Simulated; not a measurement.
# Cr2B3: what a guessed cell relaxes into, part 2 of 3

Aim: relax a trial structure of Cr2B3 and see where it ends.

DFT PBE, scalar-relativistic, plane waves, PAW.

### Step 4. Full relaxation

The end of the coarse run is made exact in the group found at a tolerance of 0.06 Å and reduced to its primitive cell.

Input file input.yaml:

```yaml
crystal:
  lattice:
    - [3.8041199331, 0.0, 0.0]
    - [0.0, 3.8041199331, 0.0]
    - [0.0, 0.0, 3.8041199331]
  atoms:
    - { symbol: Cr, position: [0.5, 0.5, 0.5], spin: 3.57 }
    - { symbol: Cr, position: [0.0, 0.0, 0.0] }
    - { symbol: B, position: [0.5, 0.0, 0.0] }
    - { symbol: B, position: [0.0, 0.5, 0.0] }
    - { symbol: B, position: [0.0, 0.0, 0.5] }
basis:
  ecutwfc: 420
kpoints:
  mp_grid: { grid: [10, 10, 10] }
hamiltonian:
  xc: pbe
scf:
  occupations: { method: gaussian, width: 0.1 }
output:
  forces: true
  stress: true
  eigenvalues: true
  populations: true
magnetization:
  spin_polarized: true
relax:
  adjacent_minimum: "off"
  f_tol: 0.01
  max_steps: 80
  cell: { stress_tol: 0.05 }
```

Run with:

```bash
dft run input.yaml --threads 1 --pin off --max-ram 2560MiB --backend cpu --events-out ev --progress --plain --runs-dir out
```

The log of the run:

```text
Warning: RAYON_NUM_THREADS=1 ignored (pool sized by the plan → 1); use --threads N
Engine: dft, x86_64-unknown-linux-gnu
Pseudopotentials: kind: paw
Pseudopotential: Cr, paw, valence charge 14, recommended cutoff 420 eV (normal), Cr.paw
Pseudopotential: B, paw, valence charge 3, recommended cutoff 420 eV (normal), B.paw
Functional definition: PBE
  parameter kappa = 0.804
  parameter beta = 0.06672455060314922
  exchange = pbe_x(kappa = kappa, mu = beta*pi^2/3)
  correlation = pbe_c(beta = beta)
Crystal: 5 atoms, lattice volume = 55.051 Å³
Basis set: ecut = 420 eV, 1045 PW (Γ), exchange–correlation on 54×54×54 points (8 copies of the dense FFT grid, shifted against one another)
Bands: 26, of which v1, the nominal top of the filled ones, is band 19 counted from 1 (18 counted from 0)
Symmetry: 48 space group operations
Space group: Pm-3m (ITA 221), of the structure as read, at distance tolerance 3.8e-5 Å
Magnetic group: BNS 221.92 (UNI 1594), of the structure as read, at distance tolerance 3.8e-5 Å
k-points: 56 of 1000
Non-local potential: Cr, projectors of the file, l = 0: 3, l = 1: 2, l = 2: 3, l = 3: 1
Non-local potential: B, projectors of the file, l = 0: 2, l = 1: 2, l = 2: 1
PAW form: soft (Blöchl's): semilocal exchange-correlation on the pseudo side does not see the compensation charge
PAW one-centre angular grid: Cr, 590 points (default); XC on 64 Gauss nodes
PAW one-centre angular grid: B, 110 points (default); XC on 64 Gauss nodes
Initial density: superposition of atomic densities (chi_scale 0.1, normalization cell)
Starting moments: Σ|m| = 3.57 μB on 1 of 5 sites
Initial wavefunctions: pseudopotential atomic-orbital guess
Functional: x = pbe(κ = 0.804, μ = 0.2195149727645171), c = pbe(β = 0.06672455060314922)
SCF iter   1: F=—  HF=-7222.523582 eV  |F-HF|=—  |Δ(HF+E_count)|=         —  Δρ=1.20e-1 (↑1.20e-1 ↓8.90e-2)  dr2=2.78e1  dr2_m=2.97e-1  M=2.778 μB ∫|m|=3.131 μB  β_m=0.30  ethr=3.10e-3  ⟨swp⟩=4.5  Hψ=10167  notcnv=0
Mixer restart at iter 1: flushing history
preconditioner: auto → Kerker (q_TF=auto, 2.553 Å⁻¹)  [metal: Δε(μ)=0.005 eV  Ē_g=6.905 eV  σ=0.100 eV  W_gap=0.03  n_scr=18 (ndim 8)  ℏωp=22.9 eV  f_vac=0.000  D(μ)=3.94/eV (n_scr^D=32)]
spin=Collinear: Kerker preconditioning applied to the charge; magnetization (m = ρ↑ − ρ↓) channel mixes plain (no charge-response kernel on spin).
SCF iter   2: F=—  HF=-7218.775534 eV  |F-HF|=—  |Δ(HF+E_count)|=    3.75e0  Δρ=4.32e-2 (↑4.29e-2 ↓4.32e-2)  dr2=6.04e0  dr2_m=3.94e-2  M=2.802 μB ∫|m|=3.396 μB  β_m=0.38  ethr=3.10e-3  ⟨swp⟩=3.0  Hψ=7076  notcnv=0  defer=143
SCF iter   3: F=—  HF=-7217.764550 eV  |F-HF|=—  |Δ(HF+E_count)|=    1.01e0  Δρ=2.27e-2 (↑2.27e-2 ↓2.20e-2)  dr2=1.36e0  dr2_m=6.57e-2  M=2.854 μB ∫|m|=3.565 μB  β_m=0.69  ethr=3.10e-3  ⟨swp⟩=2.8  Hψ=5466  notcnv=0  defer=139
SCF iter   4: F=—  HF=-7217.965573 eV  |F-HF|=—  |Δ(HF+E_count)|=   2.01e-1  Δρ=1.48e-2 (↑1.48e-2 ↓6.86e-3)  dr2=1.32e-1  dr2_m=2.30e-2  M=3.021 μB ∫|m|=3.689 μB  β_m=0.83  ethr=3.10e-3  ⟨swp⟩=2.8  Hψ=5742  notcnv=0  defer=145
SCF iter   5: F=—  HF=-7218.115021 eV  |F-HF|=—  |Δ(HF+E_count)|=         —  Δρ=1.61e-2 (↑1.61e-2 ↓5.83e-3)  dr2=1.35e-1  dr2_m=4.24e-2  M=3.305 μB ∫|m|=3.770 μB  β_m=0.83  ethr=3.56e-4  ⟨swp⟩=2.4  Hψ=6042  notcnv=0  defer=164
Mixer restart at iter 5: flushing history
SCF iter   6: F=—  HF=-7218.113167 eV  |F-HF|=—  |Δ(HF+E_count)|=   1.85e-3  Δρ=1.19e-2 (↑7.12e-3 ↓1.19e-2)  dr2=1.65e-1  dr2_m=4.46e-3  M=3.363 μB ∫|m|=3.791 μB  β_m=0.70  ethr=3.56e-4  ⟨swp⟩=2.4  Hψ=5779  notcnv=0  defer=164
SCF iter   7: F=—  HF=-7218.104428 eV  |F-HF|=—  |Δ(HF+E_count)|=   8.74e-3  Δρ=5.60e-3 (↑5.60e-3 ↓2.87e-3)  dr2=6.25e-3  dr2_m=8.39e-3  M=3.413 μB ∫|m|=3.824 μB  β_m=0.81  ethr=3.56e-4  ⟨swp⟩=2.1  Hψ=5986  notcnv=0  defer=154
SCF iter   8: F=—  HF=-7218.105824 eV  |F-HF|=—  |Δ(HF+E_count)|=   1.40e-3  Δρ=4.93e-3 (↑4.93e-3 ↓4.44e-3)  dr2=6.32e-4  dr2_m=1.10e-2  M=3.552 μB ∫|m|=3.915 μB  β_m=0.39  ethr=1.69e-5  ⟨swp⟩=2.2  Hψ=5069  notcnv=0  defer=154
SCF iter   9: F=-7218.106681 eV  HF=-7218.109065 eV  |F-HF|=2.38e-3  |Δ(HF+E_count)|=   3.24e-3  Δρ=5.12e-3 (↑5.12e-3 ↓3.84e-3)  dr2=1.79e-3  dr2_m=9.97e-3  M=3.688 μB ∫|m|=4.026 μB  β_m=0.55  ethr=1.71e-6  ⟨swp⟩=2.2  Hψ=5082  notcnv=0  defer=154
SCF iter  10: F=-7218.110136 eV  HF=-7218.111336 eV  |F-HF|=1.20e-3  |Δ(HF+E_count)|=   2.27e-3  Δρ=3.18e-3 (↑3.18e-3 ↓1.60e-3)  dr2=2.53e-3  dr2_m=2.51e-3  M=3.894 μB ∫|m|=4.233 μB  β_m=0.89  ethr=1.71e-6  ⟨swp⟩=2.4  Hψ=5426  notcnv=0  defer=154
SCF iter  11: F=-7218.111132 eV  HF=-7218.112040 eV  |F-HF|=9.08e-4  |Δ(HF+E_count)|=   7.04e-4  Δρ=3.74e-3 (↑3.74e-3 ↓2.99e-3)  dr2=6.37e-4  dr2_m=5.66e-3  M=3.994 μB ∫|m|=4.369 μB  β_m=0.90  ethr=1.71e-6  ⟨swp⟩=2.6  Hψ=5806  notcnv=0  defer=149
SCF iter  12: F=-7218.111834 eV  HF=-7218.112052 eV  |F-HF|=2.18e-4  |Δ(HF+E_count)|=   1.25e-5  Δρ=5.36e-4 (↑5.36e-4 ↓2.28e-4)  dr2=3.26e-4  dr2_m=2.98e-5  M=3.937 μB ∫|m|=4.294 μB  β_m=0.95  ethr=1.71e-6  ⟨swp⟩=2.0  Hψ=5326  notcnv=0  defer=148
SCF iter  13: F=-7218.112000 eV  HF=-7218.112058 eV  |F-HF|=5.81e-5  |Δ(HF+E_count)|=   6.06e-6  Δρ=3.02e-4 (↑3.02e-4 ↓1.12e-4)  dr2=8.20e-5  dr2_m=1.06e-5  M=3.936 μB ∫|m|=4.293 μB  β_m=0.94  ethr=8.81e-7  ⟨swp⟩=1.4  Hψ=3058  notcnv=0  defer=147
SCF iter  14: F=-7218.112057 eV  HF=-7218.112060 eV  |F-HF|=2.24e-6  |Δ(HF+E_count)|=   1.29e-6  Δρ=1.23e-4 (↑1.23e-4 ↓1.20e-4)  dr2=1.61e-6  dr2_m=7.17e-6  M=3.933 μB ∫|m|=4.291 μB  β_m=0.88  ethr=2.22e-7  ⟨swp⟩=1.8  Hψ=3371  notcnv=0  defer=147
SCF iter  15: F=-7218.112058 eV  HF=-7218.112059 eV  |F-HF|=7.07e-7  |Δ(HF+E_count)|=   5.21e-7  Δρ=8.23e-5 (↑8.23e-5 ↓6.70e-5)  dr2=7.06e-7  dr2_m=2.70e-6  M=3.936 μB ∫|m|=4.295 μB  β_m=0.94  ethr=4.36e-9  ⟨swp⟩=2.2  Hψ=5013  notcnv=0  defer=147
SCF iter  16: F=-7218.112059 eV  HF=-7218.112059 eV  |F-HF|=2.41e-7  |Δ(HF+E_count)|=   6.39e-8  Δρ=4.30e-5 (↑4.30e-5 ↓3.61e-5)  dr2=2.05e-7  dr2_m=7.52e-7  M=3.935 μB ∫|m|=4.294 μB  β_m=0.79  ethr=1.91e-9  ⟨swp⟩=2.1  Hψ=4111  notcnv=0  defer=147
SCF iter  17: F=-7218.112059 eV  HF=-7218.112059 eV  |F-HF|=3.16e-8  |Δ(HF+E_count)|=   7.15e-9  Δρ=1.87e-5 (↑1.87e-5 ↓1.64e-5)  dr2=2.14e-8  dr2_m=1.52e-7  M=3.935 μB ∫|m|=4.294 μB  β_m=0.90  ethr=5.55e-10  ⟨swp⟩=2.1  Hψ=4163  notcnv=0  defer=147
iter 18 did not close the SCF: its close was put off until two iterations running show no level that it waits for move by more than its bar (scf_convergence_deferred on its scf_iter line)
SCF iter  18: F=-7218.112059 eV  HF=-7218.112059 eV  |F-HF|=6.09e-10  |Δ(HF+E_count)|=  9.17e-10  Δρ=1.87e-6 (↑1.87e-6 ↓1.44e-6)  dr2=1.05e-9  dr2_m=1.23e-9  M=3.935 μB ∫|m|=4.293 μB  β_m=0.95  ethr=5.78e-11  ⟨swp⟩=5.1  Hψ=10764  notcnv=0
iter 19 did not close the SCF: its close was put off until two iterations running show no level that it waits for move by more than its bar (scf_convergence_deferred on its scf_iter line)
SCF iter  19: F=-7218.112059 eV  HF=-7218.112059 eV  |F-HF|=4.55e-11  |Δ(HF+E_count)|=   1.00e-9  Δρ=1.67e-7 (↑1.67e-7 ↓1.13e-7)  dr2=4.94e-11  dr2_m=2.20e-12  M=3.935 μB ∫|m|=4.293 μB  β_m=0.97  ethr=2.83e-12  ⟨swp⟩=1.0  Hψ=7958  notcnv=0
SCF iter  20: F=-7218.112059 eV  HF=-7218.112059 eV  |F-HF|=0.00e0  |Δ(HF+E_count)|=  3.64e-12  Δρ=1.53e-8 (↑1.53e-8 ↓1.38e-8)  dr2=5.99e-13  dr2_m=1.36e-14  M=3.935 μB ∫|m|=4.293 μB  ethr=1.00e-12  ⟨swp⟩=1.0  Hψ=6272  notcnv=0
at 2 of the mixer's solves, the last at iteration 9, it left a direction of its history that read negative out of its fit and stepped the other way along it
SCF 1 converged in 20 iterations: F = -7218.112059 eV  dr2 = 5.99e-13
relax step   1: F+E_penalty+E_count = -7218.11205926 eV  Δ(F+E_penalty+E_count) = +0.000e0 eV  max|allowed force component| = 7.517e-29 eV/Å  Δτ_max = 0.0000 Å  P = +0.075 GPa  Ω = 55.051 Å³  (20 SCF iters, dr2 threshold 1.00e-7 eV, accepted)
Crystal: 5 atoms, lattice volume = 55.067 Å³
Initial density: handed on by an earlier stage of this run
Starting moments: Σ|m| = 3.57 μB on 1 of 5 sites; this step starts from the density that it was given
Initial wavefunctions: those handed on with the density
iter 1 solved again at ethr=9.38e-9 eV; its pass at ethr=3.10e-3 eV (dr2=3.47e-6 eV) is discarded
SCF iter   1: F=—  HF=-7218.112050 eV  |F-HF|=—  |Δ(HF+E_count)|=         —  Δρ=8.18e-5 (↑8.18e-5 ↓3.00e-5)  dr2=3.57e-6  dr2_m=1.23e-6  M=3.936 μB ∫|m|=4.295 μB  β_m=0.65  ethr=9.38e-9  ⟨swp⟩=1.0  Hψ=11233  notcnv=0
preconditioner: auto → none  [metal: Δε(μ)=0.003 eV  Ē_g=6.254 eV  σ=0.100 eV  W_gap=0.02  n_scr=6 (ndim 8)  ℏωp=22.9 eV  f_vac=0.000  D(μ)=5.18/eV (n_scr^D=80)]
SCF iter   2: F=—  HF=-7218.112047 eV  |F-HF|=—  |Δ(HF+E_count)|=   3.11e-6  Δρ=5.99e-5 (↑5.99e-5 ↓4.56e-5)  dr2=5.14e-6  dr2_m=4.63e-8  M=3.936 μB ∫|m|=4.294 μB  β_m=0.33  ethr=9.38e-9  ⟨swp⟩=2.0  Hψ=5021  notcnv=0
SCF iter   3: F=—  HF=-7218.112048 eV  |F-HF|=—  |Δ(HF+E_count)|=   1.45e-6  Δρ=1.80e-5 (↑1.63e-5 ↓1.80e-5)  dr2=4.76e-8  dr2_m=1.28e-7  M=3.936 μB ∫|m|=4.295 μB  β_m=0.56  ethr=9.38e-9  ⟨swp⟩=2.6  Hψ=4881  notcnv=0
SCF iter   4: F=—  HF=-7218.112049 eV  |F-HF|=—  |Δ(HF+E_count)|=   9.95e-7  Δρ=7.02e-6 (↑4.27e-6 ↓7.02e-6)  dr2=4.64e-8  dr2_m=7.51e-9  M=3.936 μB ∫|m|=4.295 μB  β_m=0.78  ethr=1.29e-10  ⟨swp⟩=2.2  Hψ=4980  notcnv=0
SCF iter   5: F=—  HF=-7218.112050 eV  |F-HF|=—  |Δ(HF+E_count)|=   3.26e-7  Δρ=5.15e-6 (↑5.15e-6 ↓4.65e-6)  dr2=5.66e-8  dr2_m=2.40e-9  M=3.936 μB ∫|m|=4.295 μB  β_m=0.63  ethr=1.25e-10  ⟨swp⟩=2.0  Hψ=4659  notcnv=0
SCF iter   6: F=—  HF=-7218.112050 eV  |F-HF|=—  |Δ(HF+E_count)|=   1.05e-7  Δρ=2.67e-6 (↑1.79e-6 ↓2.67e-6)  dr2=3.08e-9  dr2_m=1.88e-9  M=3.936 μB ∫|m|=4.295 μB  β_m=0.81  ethr=1.25e-10  ⟨swp⟩=2.2  Hψ=4433  notcnv=0
SCF iter   7: F=-7218.112050 eV  HF=-7218.112050 eV  |F-HF|=3.82e-9  |Δ(HF+E_count)|=   2.59e-8  Δρ=2.62e-6 (↑2.62e-6 ↓6.66e-7)  dr2=4.50e-9  dr2_m=8.85e-10  M=3.936 μB ∫|m|=4.295 μB  ethr=8.33e-12  ⟨swp⟩=1.9  Hψ=9010  notcnv=0
SCF 2 converged in 7 iterations: F = -7218.112050 eV  dr2 = 4.50e-9
relax step   2: F+E_penalty+E_count = -7218.11204989 eV  Δ(F+E_penalty+E_count) = +9.374e-6 eV  max|allowed force component| = 2.864e-29 eV/Å  Δτ_max = 0.0000 Å  P = +0.038 GPa  Ω = 55.067 Å³  energy of the carried Pulay correction = -1.507e-5 eV  (7 SCF iters, dr2 threshold 1.40e-8 eV, accepted)
Initial wavefunctions: pseudopotential atomic-orbital guess (no wavefunctions were taken with the density)
iter 1 solved again at ethr=2.42e-8 eV; its pass at ethr=3.10e-3 eV (dr2=8.95e-6 eV) is discarded
SCF iter   1: F=—  HF=-7218.112083 eV  |F-HF|=—  |Δ(HF+E_count)|=         —  Δρ=2.44e-6 (↑2.44e-6 ↓1.12e-6)  dr2=2.04e-9  dr2_m=1.26e-9  M=3.936 μB ∫|m|=4.295 μB  β_m=0.65  ethr=2.42e-8  ⟨swp⟩=3.0  Hψ=18009  notcnv=0
preconditioner: auto → none  [metal: Δε(μ)=0.003 eV  Ē_g=6.254 eV  σ=0.100 eV  W_gap=0.02  n_scr=6 (ndim 8)  ℏωp=22.9 eV  f_vac=0.000  D(μ)=5.19/eV (n_scr^D=80)]
SCF iter   2: F=—  HF=-7218.112082 eV  |F-HF|=—  |Δ(HF+E_count)|=   1.75e-6  Δρ=1.67e-6 (↑6.78e-7 ↓1.67e-6)  dr2=2.41e-9  dr2_m=2.33e-10  M=3.936 μB ∫|m|=4.295 μB  β_m=0.40  ethr=5.52e-12  ⟨swp⟩=2.4  Hψ=5110  notcnv=0
SCF iter   3: F=—  HF=-7218.112082 eV  |F-HF|=—  |Δ(HF+E_count)|=  7.38e-10  Δρ=1.26e-6 (↑1.26e-6 ↓9.01e-7)  dr2=1.12e-10  dr2_m=5.53e-10  M=3.936 μB ∫|m|=4.295 μB  β_m=0.63  ethr=5.52e-12  ⟨swp⟩=2.0  Hψ=4814  notcnv=0
SCF iter   4: F=—  HF=-7218.112082 eV  |F-HF|=—  |Δ(HF+E_count)|=  4.07e-10  Δρ=5.51e-7 (↑3.17e-7 ↓5.51e-7)  dr2=4.83e-11  dr2_m=8.46e-11  M=3.936 μB ∫|m|=4.295 μB  β_m=0.65  ethr=1.00e-12  ⟨swp⟩=2.0  Hψ=4136  notcnv=0
SCF iter   5: F=—  HF=-7218.112082 eV  |F-HF|=—  |Δ(HF+E_count)|=  3.64e-11  Δρ=1.17e-7 (↑9.06e-8 ↓1.17e-7)  dr2=5.99e-12  dr2_m=2.95e-12  M=3.936 μB ∫|m|=4.295 μB  β_m=0.77  ethr=1.00e-12  ⟨swp⟩=2.2  Hψ=3993  notcnv=0
SCF iter   6: F=-7218.112082 eV  HF=-7218.112082 eV  |F-HF|=1.82e-11  |Δ(HF+E_count)|=  1.09e-11  Δρ=8.89e-8 (↑8.89e-8 ↓7.02e-8)  dr2=1.72e-11  dr2_m=1.68e-13  M=3.936 μB ∫|m|=4.295 μB  ethr=1.00e-12  ⟨swp⟩=2.0  Hψ=8300  notcnv=0
SCF 3 converged in 6 iterations: F = -7218.112082 eV  dr2 = 1.72e-11
relax step   3: F+E_penalty+E_count = -7218.11208159 eV  Δ(F+E_penalty+E_count) = -3.171e-5 eV  max|allowed force component| = 6.870e-30 eV/Å  Δτ_max = 0.0000 Å  P = +0.038 GPa  Ω = 55.067 Å³  stress off target by 3.82e-2 GPa  SCF on the basis re-selected at this cell (its energy is not comparable with the rows above)  (6 SCF iters)
basis re-selected at this cell: Δ(F+E_penalty+E_count) = -3.171e-5 eV, ΔP = +0.000 GPa vs the last step (what re-selecting the basis moved, of the pressure what is left beyond the Pulay correction that the steps carried, after the strain that the cell walked since its last selection, with what the two solves' SCF thresholds leave and, on support functions, any second-order correction that the steps lacked; it is no measure of the basis error at this ecutwfc). This SCF's stress stands 3.82e-2 GPa from its target on what of the cell is left free (relax.cell.stress_tol is 5.00e-2 GPa) and its largest allowed force component is 6.87e-30 eV/Å (relax.f_tol is 1.00e-2 eV/Å): within both
an SCF from ferrimagnetic starting moments (-3.57, 2.00, 0.00, 0.00, 0.00 Bohr magnetons, atom by atom) was not made, so that it is not known whether that order lies lower: the deck asks for what bars it, or types moments that do (magnetization.spin_polarized, in the input reference, names some of the keys), or the run goes by scf.lower_state_search: light, the default, which as a rule tries one only behind a close that has lost an order of both signs, or on which an open d or half-filled 4f shell of a PAW file has lost a moment that was set nearer to Hund's than to what is left; or, under a Hubbard U, one that names an f shell that the input leaves bare beside given moments, or a larger moment for a shell of low spin that is given one. standard, with a start from the atoms, tries one behind each close (in a relaxation, ahead of its steps or at their end). To set out from that order, type those moments (crystal.atoms[].spin; where shells were raised to Hund's moment, beside crystal.symmetry.detect: false) under scf.lower_state_search: light. The bands of the close that named these starting moments, or of the one ahead of a search that led to it (under cold or Methfessel-Paxton smearing those of the Gaussian ahead of it) read a cost of +48.31 meV for the turn to them, carried on from a small turn (+48.31 by the pairs of d shells alone)
SCF converged after 6 iterations
Magnetization: 3.9364 μB (20.4682 up, 16.5318 down)
Absolute magnetization: 4.2948 μB (∫|ρ↑−ρ↓|, with the PAW one-centre terms)
Spin contamination: 0.1539 ħ² per cell (⟨S²⟩ above its minimum at these occupations)
Per-site moments (μB) at R_I (Å): [(3.2790549977211407, 1.1096999661788547), (0.46570748131190887, 0.7846763711675506), (-0.039687522376756976, 0.7846763711675506), (-0.0396875223767574, 0.7846763711675506), (-0.039687522376757, 0.7846763711675506)]
Free energy (F): -7218.112082 eV
Harris-Foulkes:  -7218.112082 eV  (|F-HF|=1.82e-11)
Internal energy: -7218.086155 eV  (E = F + TS)
E sigma→0 (E₀):  -7218.099119 eV
Entropy (-TS):   -0.025926 eV (-5.185 meV/atom)
Fermi energy:    11.539804 eV
--- Per-component energies (eV) ---
  E_band       = -445.295829
  E_kinetic    = 818.755716
  E_local      = -3514.973622  (includes V_loc(G=0)·N_el)
  E_nonlocal   = 205.534374
  E_hartree    = 1503.434934
  E_xc         = -370.050883
  E_vxc        = -463.221359  (∫ρ·V_xc dr)
  E_paw        = -2632.994273  (= ΣΔE_a)
  E_vpaw       = -498.261381  (= ΣTr[D̂ρ^β])
  E_aug_tail   = 0.000802  (compensation charges beyond the density's cutoff)
  E_ewald      = -3227.793203
  E_smearing   = -0.025926  (= −TS)
  E_closure    = -0.000000  (closes the sum)
  Σ components = -7218.112082   (vs F -7218.112082, Δ=0.00e0)
--- Forces (eV/Å), atoms counted from 1 ---
  atom   1  Cr     0.00000000    -0.00000000     0.00000000
  atom   2  Cr    -0.00000000    -0.00000000    -0.00000000
  atom   3  B      0.00000000     0.00000000     0.00000000
  atom   4  B     -0.00000000     0.00000000     0.00000000
  atom   5  B      0.00000000    -0.00000000    -0.00000000
  max |Σ_I F_I| component: 7.72e-30 eV/Å
--- Stress (GPa, compression-positive) ---
        0.038227      -0.000000      -0.000000
       -0.000000       0.038227      -0.000000
       -0.000000      -0.000000       0.038227
  P = ⅓ Tr σ = 0.0382 GPa (0.382 kbar)
--- Band table (eV; the first three rows and the last of 112) ---
  k-point 0 ↑: bands = ["-61.3802", "-59.6406", "-32.7397", "-32.7397", "-32.7397", "-31.1302", "-31.1302", "-31.1302", "0.5313", "5.7135", "5.7135", "8.9524", "8.9524", "8.9524", "9.9711", "9.9711", "9.9711", "10.1912", "10.1912", "11.5409", "11.5409", "11.5409", "14.4094", "14.4094", "14.4094", "16.0284"]
  k-point 1 ↑: bands = ["-61.3802", "-59.6407", "-32.7402", "-32.7396", "-32.7396", "-31.1301", "-31.1301", "-31.1299", "0.6266", "5.6078", "5.7632", "8.7801", "8.8968", "8.8968", "9.8956", "9.8956", "9.9993", "10.0577", "10.2174", "11.5110", "11.6137", "11.6137", "14.4344", "14.5831", "14.5831", "15.6795"]
  k-point 2 ↑: bands = ["-61.3801", "-59.6408", "-32.7415", "-32.7394", "-32.7394", "-31.1300", "-31.1300", "-31.1291", "0.9082", "5.2457", "5.9049", "8.4815", "8.7800", "8.7800", "9.6737", "9.6737", "9.7102", "10.0791", "10.2722", "11.4269", "11.8468", "11.8468", "14.4926", "14.9204", "14.9936", "14.9936"]
  k-point 55 ↓: bands = ["-59.0474", "-57.9071", "-30.5447", "-30.5447", "-30.5447", "-29.3219", "-29.3219", "-29.3219", "5.8987", "5.8987", "5.8987", "6.6053", "6.6053", "6.6053", "7.2112", "8.7088", "8.7088", "13.9344", "13.9344", "14.3646", "14.3738", "14.3738", "14.3738", "14.7492", "14.7492", "14.7492"]
--- Relaxed structure (2 steps of the walk, 2 accepted, 1 SCFs on fresh bases) ---
  F+E_penalty+E_count = -7218.11208159 eV   max|allowed force component| = 6.870e-30 eV/Å   (the final SCF, on the basis selected at the relaxed cell)
  cell:  # Å, volume = 55.0668 Å³
    - [3.804491496569942, -1.6049416203226965e-35, 1.6049416203226965e-35]
    - [0.0, 3.804491496569942, 0.0]
    - [1.6049416203226965e-35, 0.0, 3.804491496569942]
  atoms:
    - { symbol: Cr, position: [0.5, 0.5, 0.5] }
    - { symbol: Cr, position: [0.0, -1.3390242534788514e-39, 1.854033581739948e-39] }
    - { symbol: B, position: [0.5, 3.8110690291320716e-39, -1.2360223878264011e-39] }
    - { symbol: B, position: [-1.6480298504355095e-38, 0.5, -2.060037313044388e-40] }
    - { symbol: B, position: [-1.6480298504355022e-38, -8.240149252177546e-40, 0.5] }
--- Löwdin populations: 5 sites ---
  site symbol       q [e]    m [muB]
     0     Cr     13.0480     3.5540
     1     Cr     13.8719     0.6417
     2      B      3.3294    -0.0911
     3      B      3.3294    -0.0911
     4      B      3.3294    -0.0911
  spilling = 0.002482 (of n_electrons = 37.000000)
```

It took 92 s on 1 thread of Intel Xeon at 2.50GHz (Skylake/Cascade Lake), shared host; peak memory 0.47 GiB.

Step by step:

```csv
step,E - E(step 1) (eV/cell),largest force component (eV/Å),pressure (GPa),volume (Å³)
1,0.0000,0.0000,0.07,55.05
2,0.0000,0.0000,0.04,55.07
3,0.0000,0.0000,0.04,55.07
```

Step 1 is the start. Step 3 repeats the geometry before it on a plane-wave basis chosen anew for that cell, so its energy need not be comparable with the rows above.

|  | before | after | change |
| --- | --- | --- | --- |
| a (Å) | 3.804 | 3.804 | 0.0 % |
| b (Å) | 3.804 | 3.804 | 0.0 % |
| c (Å) | 3.804 | 3.804 | 0.0 % |
| volume (Å³/atom) | 11.01 | 11.01 | 0.0 % |
| shortest distance (Å) | 1.902 | 1.902 | 0.0 % |
| space group (0.01 Å) | Pm-3m | Pm-3m | same |

Forces and stress were held to the start's 48 operations: a distortion of lower symmetry was not tested.

Per atom:

| atom | moment in the atom's sphere (μB) | Löwdin electrons |
| --- | --- | --- |
| Cr1 | 3.28 | 13.05 |
| Cr2 | 0.47 | 13.87 |
| B3 | -0.04 | 3.33 |
| B4 | -0.04 | 3.33 |
| B5 | -0.04 | 3.33 |

(Continued in part 3 of 3.)
